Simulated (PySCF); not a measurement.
# ZrCl4: fields and orbitals

Aim: take ZrCl4 and analyse its density (charges, bond critical points, surface potential), see where an electron leaves and enters and measure its response to a uniform field.

Method: levels as typed in each script, gas phase, geometry from GFN2-xTB; program: PySCF 2.14.0.

## 1. The starting structure

SMILES `Cl[Zr](Cl)(Cl)Cl`, 5 atoms, charge 0, spin multiplicity 1.

Bond lengths: Cl1–Zr2 2.250 Å, Zr2–Cl3 2.252 Å, Zr2–Cl4 2.252 Å, Zr2–Cl5 2.251 Å. Angles: Cl1–Zr2–Cl3 109.5°, Cl1–Zr2–Cl4 109.5°, Cl1–Zr2–Cl5 109.5°, Cl3–Zr2–Cl4 109.4°, Cl3–Zr2–Cl5 109.5°, Cl4–Zr2–Cl5 109.5°.

Coordinates:

```xyz
5
charge 0, multiplicity 1
Cl   -1.2732    1.2996   -1.3254
Zr   -0.0008    0.0001   -0.0004
Cl    1.2741    1.2993    1.3262
Cl    1.3275   -1.2994   -1.2725
Cl   -1.3265   -1.2998    1.2725
```

## 2. Density, bond paths and surface potential (wB97X/def2-tzvp)

Contents of input.py:

```python
import numpy as np
from pyscf import gto, scf, dft
from pyscf.scf import atom_ks, atom_hf
from scipy.linalg import block_diag

def solve(mol, dm0=None, hcore=None):
    mf = (dft.UKS if mol.spin else dft.RKS)(mol, xc='wb97x')
    mf.grids.level = 3
    mf = mf.density_fit(auxbasis='def2-universal-jkfit')
    mf.conv_tol, mf.max_cycle = 1e-8, 80
    if hcore is not None:
        mf.get_hcore = lambda *args: hcore
    mf.kernel(dm0)
    if not mf.converged:
        mf = mf.newton().run(mf.mo_coeff, mf.mo_occ, max_cycle=30)
    assert mf.converged, 'SCF not converged'
    return mf

mol = gto.M(atom='''
Cl    -1.27325     1.29961    -1.32538
Zr    -0.00076     0.00012    -0.00036
Cl     1.27407     1.29930     1.32618
Cl     1.32746    -1.29937    -1.27249
Cl    -1.32649    -1.29981     1.27254
''', basis='def2-tzvp', ecp={'Zr': 'def2-tzvp'}, charge=0, spin=0, verbose=4)
mf = solve(mol)
mf.analyze()
# spherically averaged free atoms, for the promolecule
atom_ks.AtomSphAverageRKS.init_guess_by_vsap = lambda self, mol=None: self.init_guess_by_minao(mol)  # core potentials
atm = atom_ks.get_atm_nrks(mol, xc='wb97x')
pro = block_diag(*[(atm[a[0]][2] * atm[a[0]][3]) @ atm[a[0]][2].T for a in mol._atom])
np.savez('result.npz', e=mf.e_tot, c=mf.mo_coeff, occ=mf.mo_occ, eps=mf.mo_energy, pro=pro, dip=mf.dip_moment(verbose=0), s2=mf.spin_square()[0])
```

Run with:

```console
$ OMP_NUM_THREADS=1 python input.py
```

The program printed:

```text
[ENV] PYSCF_TMPDIR <dir>
[ENV] PYSCF_MAX_MEMORY 2200
[INPUT] verbose = 4
[INPUT] num. atoms = 5
[INPUT] num. electrons = 80
[INPUT] charge = 0
[INPUT] spin (= nelec alpha-beta = 2S) = 0
[INPUT] symmetry False subgroup None
[INPUT] Mole.unit = angstrom
[INPUT] Symbol           X                Y                Z      unit          X                Y                Z       unit  Magmom
[INPUT]  1 Cl    -1.273250000000   1.299610000000  -1.325380000000 AA   -2.406093788102   2.455906968746  -2.504605210976 Bohr   0.0
[INPUT]  2 Zr    -0.000760000000   0.000120000000  -0.000360000000 AA   -0.001436191855   0.000226767135  -0.000680301405 Bohr   0.0
[INPUT]  3 Cl     1.274070000000   1.299300000000   1.326180000000 AA    2.407643363525   2.455321153647   2.506116991876 Bohr   0.0
[INPUT]  4 Cl     1.327460000000  -1.299370000000  -1.272490000000 AA    2.508535841315  -2.455453434476  -2.404657596248 Bohr   0.0
[INPUT]  5 Cl    -1.326490000000  -1.299810000000   1.272540000000 AA   -2.506702806974  -2.456284913971   2.404752082554 Bohr   0.0

nuclear repulsion = 441.378160093316
number of shells = 66
number of NR pGTOs = 312
number of NR cGTOs = 188
basis = def2-tzvp
ecp = {'Zr': 'def2-tzvp'}

******** <class 'pyscf.df.df_jk.DFRKS'> ********
method = DFRKS
initial guess = minao
damping factor = 0
level_shift factor = 0
DIIS = <class 'pyscf.scf.diis.CDIIS'>
diis_start_cycle = 1
diis_space = 8
diis_damp = 0
SCF conv_tol = 1e-08
SCF conv_tol_grad = None
SCF max_cycles = 80
direct_scf = False
XC library pyscf.dft.libxc version 7.0.0
    S. Lehtola, C. Steigemann, M. J.T. Oliveira, and M. A.L. Marques.,  SoftwareX 7, 1–5 (2018)
XC functionals = wb97x
    J.-D. Chai and M. Head-Gordon.,  J. Chem. Phys. 128, 084106 (2008)
radial grids:
    Treutler-Ahlrichs [JCP 102, 346 (1995); DOI:10.1063/1.469408] (M4) radial grids

becke partition: Becke, JCP 88, 2547 (1988); DOI:10.1063/1.454033
pruning grids: <function nwchem_prune at 0x776374d93600>
grids dens level: 3
symmetrized grids: False
atomic radii adjust function: <function treutler_atomic_radii_adjust at 0x776374d93ba0>
small_rho_cutoff = 0
Set gradient conv threshold to 0.0001
Initial guess from minao.
tot grids = 97912
******** <class 'pyscf.df.df.DF'> ********
auxbasis = def2-universal-jkfit
******** <class 'pyscf.df.df.DF'> ********
auxbasis = auxmol.basis = def2-universal-jkfit
init E= -1882.96925037765
  HOMO = -0.601126786871466  LUMO = -0.361228314677821  gap/eV = 6.52797
cycle= 1 E= -1888.08119368685  delta_E= -5.11  |g|= 0.745  |ddm|= 4.45
  HOMO = -0.403923118517555  LUMO = 0.0758171763748432  gap/eV = 13.05440
cycle= 2 E= -1888.09860450986  delta_E= -0.0174  |g|= 0.664  |ddm|= 1.28
  HOMO = -0.435876909562917  LUMO = -0.00767573768683153  gap/eV = 11.65195
cycle= 3 E= -1888.21450761455  delta_E= -0.116  |g|= 0.105  |ddm|= 0.588
  HOMO = -0.447971227793801  LUMO = -0.00730743802244812  gap/eV = 11.99107
cycle= 4 E= -1888.21689102171  delta_E= -0.00238  |g|= 0.0241  |ddm|= 0.102
  HOMO = -0.445871777707324  LUMO = -0.00550353845691854  gap/eV = 11.98303
cycle= 5 E= -1888.21698054733  delta_E= -8.95e-05  |g|= 0.00398  |ddm|= 0.0198
  HOMO = -0.446102729161863  LUMO = -0.00555423600841935  gap/eV = 11.98794
cycle= 6 E= -1888.21698853724  delta_E= -7.99e-06  |g|= 0.000956  |ddm|= 0.00683
  HOMO = -0.446090774274474  LUMO = -0.00567182146556075  gap/eV = 11.98441
cycle= 7 E= -1888.21698930656  delta_E= -7.69e-07  |g|= 0.000275  |ddm|= 0.00234
  HOMO = -0.446124541799902  LUMO = -0.00565654823424168  gap/eV = 11.98574
cycle= 8 E= -1888.21698936605  delta_E= -5.95e-08  |g|= 6.84e-05  |ddm|= 0.000512
  HOMO = -0.446119441891825  LUMO = -0.00564515107521882  gap/eV = 11.98592
cycle= 9 E= -1888.21698937157  delta_E= -5.52e-09  |g|= 1.27e-05  |ddm|= 0.000184
  HOMO = -0.446120826136565  LUMO = -0.00564593627537482  gap/eV = 11.98593
Extra cycle  E= -1888.21698937168  delta_E= -1.09e-10  |g|= 7.15e-06  |ddm|= 2.59e-05
converged SCF energy = -1888.21698937168
**** SCF Summaries ****
Total Energy =                       -1888.216989371683667
Nuclear Repulsion Energy =             441.378160093316069
One-electron Energy =                -3501.286541223483255
Two-electron Energy =                 1171.691391758483405
Two-electron Coulomb Energy =         1290.805596835013148
DFT Exchange-Correlation Energy =     -119.114205076529771
HOMO-LUMO gap [eV] =                    11.985932260129822
**** MO energy ****
MO #1   energy= -101.507992422329  occ= 2
MO #2   energy= -101.507853578281  occ= 2
MO #3   energy= -101.50773312413   occ= 2
MO #4   energy= -101.507676768562  occ= 2
MO #5   energy= -9.56090820462536  occ= 2
MO #6   energy= -9.56075269034664  occ= 2
MO #7   energy= -9.56061784633542  occ= 2
MO #8   energy= -9.56055486049237  occ= 2
MO #9   energy= -7.31632455529331  occ= 2
MO #10  energy= -7.31617305302322  occ= 2
MO #11  energy= -7.31604160652603  occ= 2
MO #12  energy= -7.31598043974359  occ= 2
MO #13  energy= -7.31496274028077  occ= 2
MO #14  energy= -7.31496069719142  occ= 2
MO #15  energy= -7.31480743675851  occ= 2
MO #16  energy= -7.3148055078913   occ= 2
MO #17  energy= -7.31467244205207  occ= 2
MO #18  energy= -7.31467133129041  occ= 2
MO #19  energy= -7.31460967489822  occ= 2
MO #20  energy= -7.31460806176222  occ= 2
MO #21  energy= -2.33377338878623  occ= 2
MO #22  energy= -1.46666926143397  occ= 2
MO #23  energy= -1.46660240774758  occ= 2
MO #24  energy= -1.46654515160989  occ= 2
MO #25  energy= -0.965461270776007 occ= 2
MO #26  energy= -0.950291120138881 occ= 2
MO #27  energy= -0.950127465018323 occ= 2
MO #28  energy= -0.950037205503035 occ= 2
MO #29  energy= -0.509617802970835 occ= 2
MO #30  energy= -0.507556286287586 occ= 2
MO #31  energy= -0.507399104999973 occ= 2
MO #32  energy= -0.507350735850735 occ= 2
MO #33  energy= -0.498232351377769 occ= 2
MO #34  energy= -0.498175518433855 occ= 2
MO #35  energy= -0.471496802417203 occ= 2
MO #36  energy= -0.471474429695461 occ= 2
MO #37  energy= -0.47141422147184  occ= 2
MO #38  energy= -0.446284008550951 occ= 2
MO #39  energy= -0.446230235187522 occ= 2
MO #40  energy= -0.446120826136565 occ= 2
MO #41  energy= -0.00564593627537482 occ= 0
MO #42  energy= -0.00560805868073398 occ= 0
MO #43  energy= 0.0199278472789161 occ= 0
MO #44  energy= 0.0199979467394387 occ= 0
MO #45  energy= 0.020050250585969  occ= 0
MO #46  energy= 0.0482386637713176 occ= 0
MO #47  energy= 0.0902897117222313 occ= 0
MO #48  energy= 0.0902958178727132 occ= 0
MO #49  energy= 0.090312305513035  occ= 0
MO #50  energy= 0.199985126421235  occ= 0
MO #51  energy= 0.199998264330355  occ= 0
MO #52  energy= 0.200055000665558  occ= 0
MO #53  energy= 0.217744342575302  occ= 0
MO #54  energy= 0.237644230265593  occ= 0
MO #55  energy= 0.237761086778655  occ= 0
MO #56  energy= 0.261892165527026  occ= 0
MO #57  energy= 0.262097564707838  occ= 0
MO #58  energy= 0.262207063086159  occ= 0
MO #59  energy= 0.377660259370579  occ= 0
MO #60  energy= 0.399791943251276  occ= 0
MO #61  energy= 0.399810473160064  occ= 0
MO #62  energy= 0.399816213964752  occ= 0
MO #63  energy= 0.420760469274444  occ= 0
...
pop of  2 Cl 4f+2         0.00126
pop of  2 Cl 4f+3         0.00079
pop of  3 Cl 1s           1.99999
pop of  3 Cl 2s           1.99961
pop of  3 Cl 3s           1.91708
pop of  3 Cl 4s           0.01268
pop of  3 Cl 5s           0.00027
pop of  3 Cl 2px          1.99992
pop of  3 Cl 2py          1.99992
pop of  3 Cl 2pz          1.99992
pop of  3 Cl 3px          1.89736
pop of  3 Cl 3py          1.90009
pop of  3 Cl 3pz          1.84365
pop of  3 Cl 4px          0.00589
pop of  3 Cl 4py          0.00566
pop of  3 Cl 4pz          0.00510
pop of  3 Cl 5px          0.00159
pop of  3 Cl 5py          0.00154
pop of  3 Cl 5pz          0.00104
pop of  3 Cl 6px          0.00054
pop of  3 Cl 6py          0.00052
pop of  3 Cl 6pz          0.00037
pop of  3 Cl 3dxy         0.01066
pop of  3 Cl 3dyz         0.01101
pop of  3 Cl 3dz^2        0.00702
pop of  3 Cl 3dxz         0.01113
pop of  3 Cl 3dx2-y2      0.01017
pop of  3 Cl 4dxy         0.00238
pop of  3 Cl 4dyz         0.00363
pop of  3 Cl 4dz^2        0.00181
pop of  3 Cl 4dxz         0.00368
pop of  3 Cl 4dx2-y2      0.00347
pop of  3 Cl 4f-3         0.00086
pop of  3 Cl 4f-2         0.00152
pop of  3 Cl 4f-1         0.00079
pop of  3 Cl 4f+0         0.00055
pop of  3 Cl 4f+1         0.00082
pop of  3 Cl 4f+2         0.00120
pop of  3 Cl 4f+3         0.00089
pop of  4 Cl 1s           1.99999
pop of  4 Cl 2s           1.99961
pop of  4 Cl 3s           1.91706
pop of  4 Cl 4s           0.01271
pop of  4 Cl 5s           0.00027
pop of  4 Cl 2px          1.99992
pop of  4 Cl 2py          1.99992
pop of  4 Cl 2pz          1.99992
pop of  4 Cl 3px          1.89764
pop of  4 Cl 3py          1.89994
pop of  4 Cl 3pz          1.84335
pop of  4 Cl 4px          0.00588
pop of  4 Cl 4py          0.00567
pop of  4 Cl 4pz          0.00512
pop of  4 Cl 5px          0.00160
pop of  4 Cl 5py          0.00155
pop of  4 Cl 5pz          0.00104
pop of  4 Cl 6px          0.00054
pop of  4 Cl 6py          0.00052
pop of  4 Cl 6pz          0.00037
pop of  4 Cl 3dxy         0.01066
pop of  4 Cl 3dyz         0.01105
pop of  4 Cl 3dz^2        0.00704
pop of  4 Cl 3dxz         0.01115
pop of  4 Cl 3dx2-y2      0.01019
pop of  4 Cl 4dxy         0.00237
pop of  4 Cl 4dyz         0.00364
pop of  4 Cl 4dz^2        0.00181
pop of  4 Cl 4dxz         0.00368
pop of  4 Cl 4dx2-y2      0.00348
pop of  4 Cl 4f-3         0.00086
pop of  4 Cl 4f-2         0.00152
pop of  4 Cl 4f-1         0.00080
pop of  4 Cl 4f+0         0.00055
pop of  4 Cl 4f+1         0.00082
pop of  4 Cl 4f+2         0.00121
pop of  4 Cl 4f+3         0.00089
 ** Mulliken atomic charges  **
charge of    0Cl =     -0.66675
charge of    1Zr =      2.66245
charge of    2Cl =     -0.66706
charge of    3Cl =     -0.66432
charge of    4Cl =     -0.66432
Dipole moment(X, Y, Z, Debye): -0.01423,  0.00258, -0.00673
Spherically averaged atomic KS for {'Zr', 'Cl'}

******** <class 'pyscf.scf.atom_ks.AtomSphAverageRKS'> ********
method = AtomSphAverageRKS
initial guess = vsap
damping factor = 0
level_shift factor = 0
diis_start_cycle = 1
diis_space = 12
SCF conv_tol = 1e-09
SCF conv_tol_grad = None
SCF max_cycles = 50
direct_scf = True
direct_scf_tol = 1e-13
XC library pyscf.dft.libxc version 7.0.0
    S. Lehtola, C. Steigemann, M. J.T. Oliveira, and M. A.L. Marques.,  SoftwareX 7, 1–5 (2018)
XC functionals = wb97x
    J.-D. Chai and M. Head-Gordon.,  J. Chem. Phys. 128, 084106 (2008)
radial grids:
    Treutler-Ahlrichs [JCP 102, 346 (1995); DOI:10.1063/1.469408] (M4) radial grids

becke partition: Becke, JCP 88, 2547 (1988); DOI:10.1063/1.454033
pruning grids: <function nwchem_prune at 0x776374d93600>
grids dens level: 3
symmetrized grids: False
atomic radii adjust function: <function treutler_atomic_radii_adjust at 0x776374d93ba0>
User specified grid scheme (100, 434)
small_rho_cutoff = 0
Set gradient conv threshold to 3.16228e-05
tot grids = 23744
init E= -18.6115368412213
cycle= 1 E= -18.6339998526935  delta_E= -0.0225  |g|=    0  |ddm|= 0.145
cycle= 2 E= -18.634086705832  delta_E= -8.69e-05  |g|=    0  |ddm|= 0.016
cycle= 3 E= -18.6340901467242  delta_E= -3.44e-06  |g|=    0  |ddm|= 0.00214
cycle= 4 E= -18.6340903614621  delta_E= -2.15e-07  |g|=    0  |ddm|= 0.000625
cycle= 5 E= -18.6340903885443  delta_E= -2.71e-08  |g|=    0  |ddm|= 0.00042
cycle= 6 E= -18.6340903937078  delta_E= -5.16e-09  |g|=    0  |ddm|= 0.000202
cycle= 7 E= -18.6340903950377  delta_E= -1.33e-09  |g|=    0  |ddm|= 5.4e-05
cycle= 8 E= -18.6340903950957  delta_E= -5.8e-11  |g|=    0  |ddm|= 9.26e-06
Extra cycle  E= -18.6340903951038  delta_E= -8.13e-12  |g|=    0  |ddm|= 8.75e-06
Atomic HF for atom  Cl  converged. SCF energy = -18.6340903951038

******** <class 'pyscf.scf.atom_ks.AtomSphAverageRKS'> ********
method = AtomSphAverageRKS
initial guess = vsap
damping factor = 0
level_shift factor = 0
diis_start_cycle = 1
diis_space = 12
SCF conv_tol = 1e-09
SCF conv_tol_grad = None
SCF max_cycles = 50
direct_scf = True
direct_scf_tol = 1e-13
XC library pyscf.dft.libxc version 7.0.0
    S. Lehtola, C. Steigemann, M. J.T. Oliveira, and M. A.L. Marques.,  SoftwareX 7, 1–5 (2018)
XC functionals = wb97x
    J.-D. Chai and M. Head-Gordon.,  J. Chem. Phys. 128, 084106 (2008)
radial grids:
    Treutler-Ahlrichs [JCP 102, 346 (1995); DOI:10.1063/1.469408] (M4) radial grids

becke partition: Becke, JCP 88, 2547 (1988); DOI:10.1063/1.454033
pruning grids: <function nwchem_prune at 0x776374d93600>
grids dens level: 3
symmetrized grids: False
atomic radii adjust function: <function treutler_atomic_radii_adjust at 0x776374d93ba0>
User specified grid scheme (100, 434)
small_rho_cutoff = 0
Set gradient conv threshold to 3.16228e-05
tot grids = 23792
init E= 400.080007301023
cycle= 1 E= 394.832806760795  delta_E= -5.25  |g|=    0  |ddm|=  3.2
cycle= 2 E= 394.795655341408  delta_E= -0.0372  |g|=    0  |ddm|=  1.8
cycle= 3 E= 394.732934619496  delta_E= -0.0627  |g|=    0  |ddm|= 0.759
cycle= 4 E= 394.731961227881  delta_E= -0.000973  |g|=    0  |ddm|= 0.305
cycle= 5 E= 394.730978168613  delta_E= -0.000983  |g|=    0  |ddm|= 0.102
cycle= 6 E= 394.730944373208  delta_E= -3.38e-05  |g|=    0  |ddm|= 0.0584
cycle= 7 E= 394.730915119064  delta_E= -2.93e-05  |g|=    0  |ddm|= 0.0182
cycle= 8 E= 394.730913613644  delta_E= -1.51e-06  |g|=    0  |ddm|= 0.0124
cycle= 9 E= 394.730912357998  delta_E= -1.26e-06  |g|=    0  |ddm|= 0.00381
cycle= 10 E= 394.730912287229  delta_E= -7.08e-08  |g|=    0  |ddm|= 0.00268
cycle= 11 E= 394.730912228101  delta_E= -5.91e-08  |g|=    0  |ddm|= 0.000826
cycle= 12 E= 394.730912224803  delta_E= -3.3e-09  |g|=    0  |ddm|= 0.000578
cycle= 13 E= 394.730912221858  delta_E= -2.94e-09  |g|=    0  |ddm|= 0.000121
cycle= 14 E= 394.730912221792  delta_E= -6.66e-11  |g|=    0  |ddm|= 2.64e-05
Extra cycle  E= 394.730912221757  delta_E= -3.51e-11  |g|=    0  |ddm|= 5.7e-05
Atomic HF for atom  Zr  converged. SCF energy = 394.730912221757
```

Wall time 17 s (1 thread of AMD EPYC 7R43 (Zen 3), shared host); peak memory 0.76 GiB.

The free atoms at the end serve only for the promolecule density; their printed energies are not used.

## 3. Post-processing

Deformation density: the molecule less spherical free atoms.

Zr2–Cl4 and Zr2–Cl3: +0.11 e/Å³ at the bond critical point (bond length 2.25 Å, Mayer order 1.1). In all, 1.2 electrons are displaced relative to the promolecule. A small or negative value marks a very polar bond or one between electron-rich atoms, whose free-atom densities already overlap strongly.

Topology of the density (QTAIM).

5 nuclei, 4 bond, 0 ring and 0 cage critical points: 5 − 4 + 0 − 0 = 1, as the Poincaré–Hopf relation requires.

```
        bond  length (Å)  ρ (a.u.)  ∇²ρ (a.u.)     ε  H (a.u.)
Cl1–Zr2 (×4)       2.250     0.108       +0.27  0.00    −0.038
```

Polar or intermediate (positive Laplacian, negative energy density H): ρ = 0.108, ∇²ρ = +0.27, H = −0.038 a.u.

On the 0.001 a.u. surface of the density.

The lowest local ionisation energy is 13.7 eV, 2.1 Å from Cl3, and at symmetry-equivalent points. For comparison, the highest occupied orbital lies at −12.1 eV.

[end of part 1 of 3]
